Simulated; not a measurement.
# C (Fd-3m): seeking the equilibrium cell

Where does the pressure of C (Fd-3m) vanish? The run doesn't test whether this is the element's stable form.

Program: an electronic-structure code. Level of theory: DFT PBE, scalar-relativistic, plane waves, PAW. These are calculated values, not measurements.

## Step 1: The starting structure

Symmetry: Fd-3m, No. 227, cubic system. Conventional cell: a = 3.567 Å, b = 3.567 Å, c = 3.567 Å, α = 90.00°, β = 90.00°, γ = 90.00°. Around C (site symmetry -43m) lie 4 C at 1.54 Å.

Coordinates:

```
C
1.0
     0.00000    1.78337    1.78337
     1.78337    0.00000    1.78337
     1.78337    1.78337    0.00000
C
2
Direct
  0.00000 0.00000 0.00000
  0.25000 0.25000 0.25000
```

## Step 2: First run, at the start cell

input.yaml

```yaml
crystal:
  lattice:
    - [0.0, 1.78337, 1.78337]
    - [1.78337, 0.0, 1.78337]
    - [1.78337, 1.78337, 0.0]
  atoms:
    - { symbol: C, position: [0.0, 0.0, 0.0] }
    - { symbol: C, position: [0.25, 0.25, 0.25] }
basis:
  ecutwfc: 420
  ecutrho_ratio: 4
kpoints:
  mp_grid: { grid: [22, 22, 22] }
hamiltonian:
  xc: pbe
scf:
  occupations: { method: gaussian, width: 0.05 }
output:
  forces: true
  stress: true
  eigenvalues: true
```

Launch:

```sh
dft run input.yaml --threads 1 --pin off --max-ram 2560MiB --backend cpu --events-out ev --progress --plain --runs-dir out
```

After this run come: A new volume, run 2; A new volume, run 3.

**Question.** What will these runs give? Wanted: volume; pressure; conventional cell; gap on the mesh.

As calculated:

| quantity | value |
| --- | --- |
| volume | 5.695 Å³/atom |
| pressure | 0.01 GPa |
| conventional cell | a = 3.572 Å, b = 3.572 Å, c = 3.572 Å, α = 90.00°, β = 90.00°, γ = 90.00° |
| gap on the mesh | 4.13 eV |

**Reading.** The volume went from 5.67 to 5.69 Å³/atom (+0.4 %), where 0.01 GPa is left. Against the measured lattice constant a of C, 3.567 Å (powder; quoted in “Characterization of the Materials Synthesized by High Pressure-High Temperature Treatment of a Polymer Derived t-BC2N Ceramic”, 2011, pmc:5448883), the calculated 3.572 Å is off by +0.1 %. The calculation has no thermal expansion or zero-point motion.

These are semilocal Kohn-Sham gaps, which aren't the measured quantity. Such gaps usually fall short of the measured ones.

**Sources of the measured values.**

“Characterization of the Materials Synthesized by High Pressure-High Temperature Treatment of a Polymer Derived t-BC2N Ceramic”, 2011, pmc:5448883 quotes, for a powder of C: lattice constant a 3.567 Å.

Timing: 3 timed runs behind this (PBE single point; inputs of 2 atoms) took 0.96 to 0.98 s of wall time each, on one thread of AMD EPYC 9R45 (Zen 5). The hosts were shared with other jobs. The program was a development build.
